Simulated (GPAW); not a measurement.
Input of a GPAW 26.7.0 run:

The input run.py:

```python
from ase import Atoms
from ase.filters import FrechetCellFilter
from ase.io import write
from ase.optimize import BFGS
from ase.units import GPa
from gpaw import GPAW, PW, setup_paths

setup_paths.insert(0, '.')

atoms = Atoms(['Ir', 'Ir', 'Ir', 'Rh'],
              cell=[[3.84033585, 0.0, 0.0],
                    [0.0, 3.84033585, 0.0],
                    [0.0, 0.0, 3.84033585]],
              scaled_positions=[[0.5, 0.5, 0.0],
                                [0.0, 0.5, 0.5],
                                [0.5, 0.0, 0.5],
                                [0.0, 0.0, 0.0]],
              pbc=True)

calc = GPAW(mode=PW(600),
            xc='PBEsol',
            kpts={'size': (6, 6, 6), 'gamma': True},
            occupations={'name': 'fermi-dirac', 'width': 0.05},
            nbands=52,
            convergence={'density': 1e-05, 'forces': 0.0001},
            maxiter=150,
            txt='gpaw.txt')
atoms.calc = calc
opt = BFGS(FrechetCellFilter(atoms, scalar_pressure=20 * GPa), trajectory='relax.traj', logfile='-')
done = opt.run(fmax=0.02, steps=60)
calc.write('gs.gpw')
write('result.traj', atoms)
print('Converged:', done)
print('Cell:', atoms.cell.cellpar().round(4))
print('Volume:', round(atoms.get_volume(), 4))
print(atoms.get_scaled_positions().round(5))
```

Potentials or basis: PAW data sets generated in the run's folder for this functional, pw.

Run with:

```bash
$ gpaw-setup -f PBEsol Ir Rh
$ OMP_NUM_THREADS=1 python run.py
```

Question: What does it give for the band gap on the k mesh?

Answer: None (metal or under the smearing width).

Question: Estimate the space group after relaxing (to 0.05 Å).

Answer: Pm-3m (No. 221).

Final structure:
```
CELL_PARAMETERS angstrom
3.75418 0.00000 0.00000
0.00000 3.75418 0.00000
0.00000 0.00000 3.75418
ATOMIC_POSITIONS crystal
Ir 0.50000 0.50000 0.00000
Ir 0.00000 0.50000 0.50000
Ir 0.50000 0.00000 0.50000
Rh 0.00000 0.00000 0.00000
```

Caveat: the real-space grid changes only in steps as the cell moves. The run has no spin-orbit coupling, so splittings on Ir are missing.

The PBEsol cell relaxation behind this (4 atoms in its input) took 3.1 min on one thread of Arm Neoverse V1. The host was shared with other jobs, which can slow a run.
